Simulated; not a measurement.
# BGeHCl (quartet): correlated methods under varied settings at a displaced geometry (v2)

Aim: run BGeHCl (quartet) at one geometry under a spread of methods and options, and see what each costs and gives.

Method: the settings change from run to run; program: unnamed code, Gaussian basis.

25 further runs of the same task are left out: 9 that didn't finish, 16 set aside as unsound or not needed.

### Step 1. The geometry

The geometry is a PBE0/def2-TZVP stationary point (not a proven minimum) with its atoms shifted at random (size 0.100 Å). No spin-orbit coupling is included. The filled d shell of Ge may be among the frozen orbitals whatever the setting's name suggests; the logs give the count.

4 atoms, charge 0, spin multiplicity 4.

Atoms are counted from 1 here; the program's logs count them from 0.

Bond lengths: Cl1–B2 1.727 Å, B2–Ge3 2.030 Å, Ge3–H4 1.505 Å. Angles: Cl1–B2–Ge3 121.5°, B2–Ge3–H4 123.8°.

### Step 2. CCSD(T) on UHF/def2-SVP

File in.yaml:

```yaml
crystal:
  periodic: [false, false, false]
  atoms:
    - {symbol: Cl, position_ang: [0.068370, -0.087297, 2.157667]}
    - {symbol: B, position_ang: [-0.096504, 0.814473, 0.694379]}
    - {symbol: Ge, position_ang: [-0.019884, -0.087766, -1.122749]}
    - {symbol: H, position_ang: [0.063225, 0.659718, -2.426919]}
basis:
  gaussian: {orbitals: def2-SVP}
magnetization: {spin_polarized: true, initial_magnetization: 3}
correlation: {method: ccsd_t, electrons: outside_noble_gas}
scf: {lower_state_search: off}
```

Run with:

```console
$ dft run in.yaml --threads 1 --pin off --events-out ev --progress --plain --max-ram 2393MiB
```

The log of the run, shortened:

```text
Functional definition: HF
  name "HF"
  cite "Fock, Z. Phys. 61, 126 (1930) doi:10.1007/BF01340294"
  parent pbe
[...]
673 factors; integrals over basis functions are off by at most 1.6e-3 eV
[...]
mean field -69650.90183400 eV, -2559.6234313224 hartree, gradient 3.3e-6 eV, S^2 3.759167; 0 other end points of the search recorded, 0 dependent functions left out
20 core orbitals not correlated: weight in the atoms' cores, before any rotation towards them, 1.000 or more for the frozen orbitals, at most 0.000 for the correlated occupied ones
reference -69650.90183400 eV, -2559.6234313224 hartree; 9, 6 occupied and 40, 43 virtual orbitals, 673 factors
second order -6.82750657 eV of doubles, -0.00000000 eV of singles
cycle   1  -7.46021724 eV  change   -6.3e-1 eV  update   7.9e-2
[...]
cycle  13  -7.77901079 eV  change    3.2e-6 eV  update   1.5e-5
perturbative correction -0.24253694 eV, -0.0089130680 hartree
Total energy: -69658.92338172 eV, -2559.9182177642 hartree
Checks for a lower state left out: stability, starts, cluster_reference, orbital_swaps, neighbouring_geometries, increment
```

It took 2.2 s on 1 thread of Intel Xeon Platinum 8488C, shared host.

From the report: ⟨S²⟩ of the determinant 3.759 (pure quartet: 3.75); correlation -8.0215 eV; T1 0.022; largest double amplitude 0.04.

### Step 3. HF/STO-3G

in.yaml: that of step 2 with these lines changed.

```diff
@@ -8,5 +8,6 @@
 basis:
-  gaussian: {orbitals: def2-SVP}
+  gaussian: {orbitals: STO-3G}
 magnetization: {spin_polarized: true, initial_magnetization: 3}
-correlation: {method: ccsd_t, electrons: outside_noble_gas}
+hamiltonian: {xc: hf}
 scf: {lower_state_search: off}
+output: {forces: true, orbitals: {seedname: orbitals}}
```

Same command.

The log of the run, shortened:

```text
Functional definition: HF
  name "HF"
  cite "Fock, Z. Phys. 61, 126 (1930) doi:10.1007/BF01340294"
  parent pbe
[...]
350 factors; integrals over basis functions are off by at most 3.0e-5 eV
[...]
mean field -68876.78609797 eV, -2531.1752027378 hartree, gradient 1.3e-6 eV, S^2 3.757087; 0 other end points of the search recorded, 0 dependent functions left out
[...]
reference -68876.78609797 eV, -2531.1752027378 hartree; 29, 26 occupied and 4, 7 virtual orbitals, 350 factors
Total energy: -68876.78609797 eV, -2531.1752027378 hartree
Atom 0 at     0.068370    -0.087297     2.157667 Å, force     0.111187    -0.941314     1.749168 eV/Å
Atom 1 at    -0.096504     0.814473     0.694379 Å, force    -0.030110     0.260658    -3.271779 eV/Å
Atom 2 at    -0.019884    -0.087766    -1.122749 Å, force     0.098598     1.382998    -0.153445 eV/Å
Atom 3 at     0.063225     0.659718    -2.426919 Å, force    -0.179674    -0.702342     1.676055 eV/Å
Dipole moment:    -0.038813     0.017886    -0.434818 e Å
Checks for a lower state left out: stability, starts, cluster_reference, orbital_swaps, neighbouring_geometries, increment
```

Run time: 0.3 s. Hardware: 1 thread of Intel Xeon Platinum 8488C, shared host.

From the report: ⟨S²⟩ of the determinant 3.757 (pure quartet: 3.75).

### Step 4. BCCD(T) on ROHF/cc-pVDZ

in.yaml: that of step 3 with these lines changed.

```diff
@@ -8,6 +8,5 @@
 basis:
-  gaussian: {orbitals: STO-3G}
-magnetization: {spin_polarized: true, initial_magnetization: 3}
-hamiltonian: {xc: hf}
+  gaussian: {orbitals: cc-pVDZ}
+magnetization: {spin_polarized: false, initial_magnetization: 3}
+correlation: {method: bccd_t, electrons: outside_noble_gas}
 scf: {lower_state_search: off}
-output: {forces: true, orbitals: {seedname: orbitals}}
```

Launched as before.

The log of the run, shortened:

```text
Functional definition: HF
  name "HF"
  cite "Fock, Z. Phys. 61, 126 (1930) doi:10.1007/BF01340294"
  parent pbe
[...]
698 factors; integrals over basis functions are off by at most 1.1e-3 eV
[...]
mean field -69661.77432555 eV, -2560.0229880174 hartree, gradient 1.6e-6 eV, S^2 3.750000; 0 other end points of the search recorded, 0 dependent functions left out
20 core orbitals not correlated: weight in the atoms' cores, before any rotation towards them, 0.999 or more for the frozen orbitals, at most 0.000 for the correlated occupied ones
reference -69661.77432555 eV, -2560.0229880174 hartree; 9, 6 occupied and 35, 38 virtual orbitals, 698 factors
second order -6.86300108 eV of doubles, -0.05001231 eV of singles
cycle   1  -7.57643380 eV  change   -6.6e-1 eV  update   8.1e-2
[...]
cycle  13  -7.85381756 eV  change   -3.5e-6 eV  update   1.2e-5
perturbative correction -0.26090759 eV, -0.0095881773 hartree
Total energy: -69669.88905070 eV, -2560.3211986665 hartree
Checks for a lower state left out: stability, starts, cluster_reference, orbital_swaps, neighbouring_geometries, increment
```

Run time: 2.7 s. Hardware: 1 thread of Intel Xeon Platinum 8488C, shared host.

From the report: correlation -8.1147 eV; largest double amplitude 0.04.

### Step 5. MP2 on ROHF/cc-pVDZ

in.yaml: that of step 4 with these lines changed.

```diff
@@ -8,5 +8,5 @@
 basis:
-  gaussian: {orbitals: cc-pVDZ}
+  gaussian: {orbitals: cc-pVDZ, fitting: {mean_field: def2-universal-jkfit}}
 magnetization: {spin_polarized: false, initial_magnetization: 3}
-correlation: {method: bccd_t, electrons: outside_noble_gas}
-scf: {lower_state_search: off}
+correlation: {method: mp2, electrons: outside_noble_gas}
+output: {forces: true}
```

The command is unchanged.

The log of the run, shortened:

```text
Functional definition: HF
  name "HF"
  cite "Fock, Z. Phys. 61, 126 (1930) doi:10.1007/BF01340294"
  parent pbe
[...]
487 factors; integrals over basis functions are off by at most 3.5e-1 eV
[...]
mean field -69661.77203087 eV, -2560.0229036894 hartree, gradient 1.7e-6 eV, S^2 3.750000; 0 other end points of the search recorded, 0 dependent functions left out
[...]
20 core orbitals not correlated: weight in the atoms' cores, before any rotation towards them, 0.999 or more for the frozen orbitals, at most 0.000 for the correlated occupied ones
reference -69661.77203087 eV, -2560.0229036894 hartree; 9, 6 occupied and 35, 38 virtual orbitals, 487 factors
second order -6.86075793 eV of doubles, -0.05001260 eV of singles
[...]
Total energy: -69668.68280140 eV, -2560.2768698223 hartree
Atom 0 at     0.068370    -0.087297     2.157667 Å, force    -0.023757    -0.245473     0.491373 eV/Å
Atom 1 at    -0.096504     0.814473     0.694379 Å, force     0.024430     0.260206    -0.401842 eV/Å
Atom 2 at    -0.019884    -0.087766    -1.122749 Å, force     0.044532    -0.373794     0.496935 eV/Å
Atom 3 at     0.063225     0.659718    -2.426919 Å, force    -0.045205     0.359061    -0.586467 eV/Å
Dipole moment:    -0.000896    -0.120668    -0.217390 e Å
```

It took 1.8 s on 1 thread of Intel Xeon Platinum 8488C, shared host.

### Step 6. BCCD on UHF/cc-pVDZ

File in.yaml:

```yaml
crystal:
  periodic: [false, false, false]
  atoms:
    - {symbol: Cl, position_ang: [0.068370, -0.087297, 2.157667]}
    - {symbol: B, position_ang: [-0.096504, 0.814473, 0.694379]}
    - {symbol: Ge, position_ang: [-0.019884, -0.087766, -1.122749]}
    - {symbol: H, position_ang: [0.063225, 0.659718, -2.426919]}
basis:
  gaussian: {orbitals: cc-pVDZ}
magnetization: {spin_polarized: true, initial_magnetization: 3}
correlation: {method: bccd, electrons: outside_noble_gas}
```

Same command.

The log of the run, shortened:

```text
Functional definition: HF
  name "HF"
  cite "Fock, Z. Phys. 61, 126 (1930) doi:10.1007/BF01340294"
  parent pbe
[...]
698 factors; integrals over basis functions are off by at most 1.1e-3 eV
[...]
mean field -69661.86336256 eV, -2560.0262600672 hartree, gradient 2.0e-6 eV, S^2 3.759270; 1 other end points of the search recorded, 0 dependent functions left out
determinant -69661.86336256 eV, -2560.0262600672 hartree, with singles and doubles -69669.65588766 eV, -2560.3126300827 hartree
determinant -69660.09697480 eV, -2559.9613465141 hartree, with singles and doubles -69667.87199644 eV, -2560.2470732893 hartree
20 core orbitals not correlated: weight in the atoms' cores, before any rotation towards them, 0.999 or more for the frozen orbitals, at most 0.000 for the correlated occupied ones
reference -69661.86336256 eV, -2560.0262600672 hartree; 9, 6 occupied and 35, 38 virtual orbitals, 698 factors
second order -6.83281399 eV of doubles, -0.00000000 eV of singles
cycle   1  -7.77726070 eV  change    1.5e-2 eV  update   1.1e-2
[...]
cycle  10  -7.77498020 eV  change    1.3e-6 eV  update   1.8e-5
Total energy: -69669.63834276 eV, -2560.3119853195 hartree
```

Run time: 4.6 s. Hardware: 1 thread of Intel Xeon Platinum 8488C, shared host.

From the report: ⟨S²⟩ of the determinant 3.759 (pure quartet: 3.75); correlation -7.7750 eV; largest double amplitude 0.04.

### Step 7. HF/STO-3G

in.yaml: that of step 6 with these lines changed.

```diff
@@ -8,4 +8,6 @@
 basis:
-  gaussian: {orbitals: cc-pVDZ}
+  gaussian: {orbitals: STO-3G}
 magnetization: {spin_polarized: true, initial_magnetization: 3}
-correlation: {method: bccd, electrons: outside_noble_gas}
+hamiltonian: {xc: hf, pseudopotentials: {relativity: scalar}}
+scf: {lower_state_search: full}
+output: {orbitals: {seedname: orbitals}}
```

Same command.

The log of the run:

```text
Functional definition: HF
  name "HF"
  cite "Fock, Z. Phys. 61, 126 (1930) doi:10.1007/BF01340294"
  parent pbe
  exchange = exact_x
  correlation = 0
349 factors; integrals over basis functions are off by at most 3.0e-5 eV
mean field evaluation 1: about -69361.6079 eV, gradient 1.0e1 eV
mean field evaluation 2: about -69361.6421 eV, gradient 1.0e1 eV
mean field evaluation 4: about -69363.4878 eV, gradient 2.0e0 eV
mean field evaluation 8: about -69363.5823 eV, gradient 1.2e-2 eV
mean field evaluation 16: about -69341.4448 eV, gradient 2.3e1 eV
mean field evaluation 32: about -69360.6884 eV, gradient 8.2e0 eV
mean field evaluation 64: about -69363.5823 eV, gradient 4.2e-2 eV
mean field -69363.58233012 eV, -2549.0646343071 hartree, gradient 2.9e-5 eV, S^2 3.756866; 4 other end points of the search recorded, 0 dependent functions left out
reference -69363.58233012 eV, -2549.0646343071 hartree; 29, 26 occupied and 4, 7 virtual orbitals, 349 factors
Total energy: -69363.58233012 eV, -2549.0646343071 hartree
Relativity: scalar
```

Wall time 0.54 s (1 thread of Intel Xeon Platinum 8488C, shared host).

From the report: ⟨S²⟩ of the determinant 3.757 (pure quartet: 3.75).

### Step 8. HF/cc-pVDZ

in.yaml: that of step 7 with these lines changed.

```diff
@@ -8,6 +8,5 @@
 basis:
-  gaussian: {orbitals: STO-3G}
+  gaussian: {orbitals: cc-pVDZ}
 magnetization: {spin_polarized: true, initial_magnetization: 3}
-hamiltonian: {xc: hf, pseudopotentials: {relativity: scalar}}
-scf: {lower_state_search: full}
-output: {orbitals: {seedname: orbitals}}
+hamiltonian: {xc: hf, pseudopotentials: {relativity: none}}
+output: {forces: true, orbitals: {seedname: orbitals}}
```

The command is unchanged.

The log of the run, shortened:

```text
Functional definition: HF
  name "HF"
  cite "Fock, Z. Phys. 61, 126 (1930) doi:10.1007/BF01340294"
  parent pbe
[...]
698 factors; integrals over basis functions are off by at most 1.1e-3 eV
[...]
mean field -69661.86336256 eV, -2560.0262600672 hartree, gradient 5.2e-5 eV, S^2 3.759270; 0 other end points of the search recorded, 0 dependent functions left out
[...]
reference -69661.86336256 eV, -2560.0262600672 hartree; 29, 26 occupied and 35, 38 virtual orbitals, 698 factors
Total energy: -69661.86336256 eV, -2560.0262600672 hartree
Atom 0 at     0.068370    -0.087297     2.157667 Å, force    -0.000247    -0.331991     0.692684 eV/Å
Atom 1 at    -0.096504     0.814473     0.694379 Å, force     0.004405     0.356254    -0.570233 eV/Å
Atom 2 at    -0.019884    -0.087766    -1.122749 Å, force     0.043578    -0.323763     0.303166 eV/Å
Atom 3 at     0.063225     0.659718    -2.426919 Å, force    -0.047736     0.299499    -0.425617 eV/Å
Dipole moment:    -0.011053    -0.050928    -0.227228 e Å
```

It took 1.5 s on 1 thread of Intel Xeon Platinum 8488C, shared host.

From the report: ⟨S²⟩ of the determinant 3.759 (pure quartet: 3.75).

### Step 9. MP2 on UHF/cc-pVDZ

in.yaml: that of step 8 with these lines changed.

```diff
@@ -10,3 +10,4 @@
 magnetization: {spin_polarized: true, initial_magnetization: 3}
-hamiltonian: {xc: hf, pseudopotentials: {relativity: none}}
-output: {forces: true, orbitals: {seedname: orbitals}}
+correlation: {method: mp2, electrons: outside_noble_gas}
+scf: {lower_state_search: full}
+output: {forces: true}
```

Launched as before.

The log of the run, shortened:

```text
Functional definition: HF
  name "HF"
  cite "Fock, Z. Phys. 61, 126 (1930) doi:10.1007/BF01340294"
  parent pbe
[...]
698 factors; integrals over basis functions are off by at most 1.1e-3 eV
[...]
mean field -69661.86336256 eV, -2560.0262600672 hartree, gradient 2.0e-6 eV, S^2 3.759270; 4 other end points of the search recorded, 0 dependent functions left out
20 core orbitals not correlated: weight in the atoms' cores, before any rotation towards them, 0.999 or more for the frozen orbitals, at most 0.000 for the correlated occupied ones
reference -69661.86336256 eV, -2560.0262600672 hartree; 9, 6 occupied and 35, 38 virtual orbitals, 698 factors
second order -6.83281399 eV of doubles, -0.00000000 eV of singles
[...]
Total energy: -69668.69617655 eV, -2560.2773613498 hartree
Atom 0 at     0.068370    -0.087297     2.157667 Å, force    -0.022841    -0.253219     0.500213 eV/Å
Atom 1 at    -0.096504     0.814473     0.694379 Å, force     0.023293     0.272606    -0.410549 eV/Å
Atom 2 at    -0.019884    -0.087766    -1.122749 Å, force     0.045411    -0.379859     0.492610 eV/Å
Atom 3 at     0.063225     0.659718    -2.426919 Å, force    -0.045863     0.360472    -0.582274 eV/Å
Dipole moment:    -0.001216    -0.120023    -0.213526 e Å
```

It took 3.7 s on 1 thread of Intel Xeon Platinum 8488C, shared host.

From the report: ⟨S²⟩ of the determinant 3.759 (pure quartet: 3.75).

### Step 10. BCCD(T) on UHF/cc-pVDZ

in.yaml: that of step 9 with these lines changed.

```diff
@@ -10,4 +10,2 @@
 magnetization: {spin_polarized: true, initial_magnetization: 3}
-correlation: {method: mp2, electrons: outside_noble_gas}
-scf: {lower_state_search: full}
-output: {forces: true}
+correlation: {method: bccd_t, electrons: outside_noble_gas}
```

Same command.

The log of the run, shortened:

```text
Functional definition: HF
  name "HF"
  cite "Fock, Z. Phys. 61, 126 (1930) doi:10.1007/BF01340294"
  parent pbe
[...]
698 factors; integrals over basis functions are off by at most 1.1e-3 eV
[...]
mean field -69661.86336256 eV, -2560.0262600672 hartree, gradient 2.0e-6 eV, S^2 3.759270; 1 other end points of the search recorded, 0 dependent functions left out
determinant -69661.86336256 eV, -2560.0262600672 hartree, with singles and doubles -69669.65588766 eV, -2560.3126300827 hartree
determinant -69660.09697480 eV, -2559.9613465141 hartree, with singles and doubles -69667.87199644 eV, -2560.2470732893 hartree
20 core orbitals not correlated: weight in the atoms' cores, before any rotation towards them, 0.999 or more for the frozen orbitals, at most 0.000 for the correlated occupied ones
reference -69661.86336256 eV, -2560.0262600672 hartree; 9, 6 occupied and 35, 38 virtual orbitals, 698 factors
second order -6.83281399 eV of doubles, -0.00000000 eV of singles
cycle   1  -7.77726070 eV  change    1.5e-2 eV  update   1.1e-2
[...]
cycle  10  -7.77498020 eV  change    1.3e-6 eV  update   1.8e-5
perturbative correction -0.26066085 eV, -0.0095791096 hartree
Total energy: -69669.89900361 eV, -2560.3215644291 hartree
```

Run time: 5.5 s. Hardware: 1 thread of Intel Xeon Platinum 8488C, shared host.

From the report: ⟨S²⟩ of the determinant 3.759 (pure quartet: 3.75); correlation -8.0356 eV; largest double amplitude 0.04.

### Step 11. The runs in one table

Where basis and cores are those of an earlier UCCSDT(Q)/cc-pVDZ run (-69669.9499 eV), and the state is the same kind, the miss against it is given.

| level | correlated | functions | energy (eV) | from UCCSDT(Q) (meV) | time |
| --- | --- | --- | --- | --- | --- |
| CCSD(T) on UHF/def2-SVP | outside noble gas | 69 | -69658.9234 |  | 2.2 s |
| HF/STO-3G |  | 33 | -68876.7861 |  | 0.3 s |
| BCCD(T) on ROHF/cc-pVDZ | outside noble gas | 64 | -69669.8891 | 60.9 | 2.7 s |
| MP2 on ROHF/cc-pVDZ | outside noble gas | 64 | -69668.6828 | 1267.1 | 1.8 s |
| BCCD on UHF/cc-pVDZ | outside noble gas | 64 | -69669.6383 | 311.6 | 4.6 s |
| HF/STO-3G (relativity set) |  | 33 | -69363.5823 |  | 0.54 s |
| HF/cc-pVDZ |  | 64 | -69661.8634 |  | 1.5 s |
| MP2 on UHF/cc-pVDZ | outside noble gas | 64 | -69668.6962 | 1253.8 | 3.7 s |
| BCCD(T) on UHF/cc-pVDZ | outside noble gas | 64 | -69669.8990 | 50.9 | 5.5 s |

### Step 12. Results

```
quantity                          value
    runs                              9
quickest               HF/STO-3G, 0.3 s
 slowest  BCCD(T) on UHF/cc-pVDZ, 5.5 s
```

**Reading.** Total energies in different bases, with other cores or another treatment of relativity can't be set against each other. BCCD(T) on UHF/cc-pVDZ took 18 times as long as HF/STO-3G; the jobs differ in more than the method. Among the correlated runs with a miss given, it spans +51 to +1267 meV.
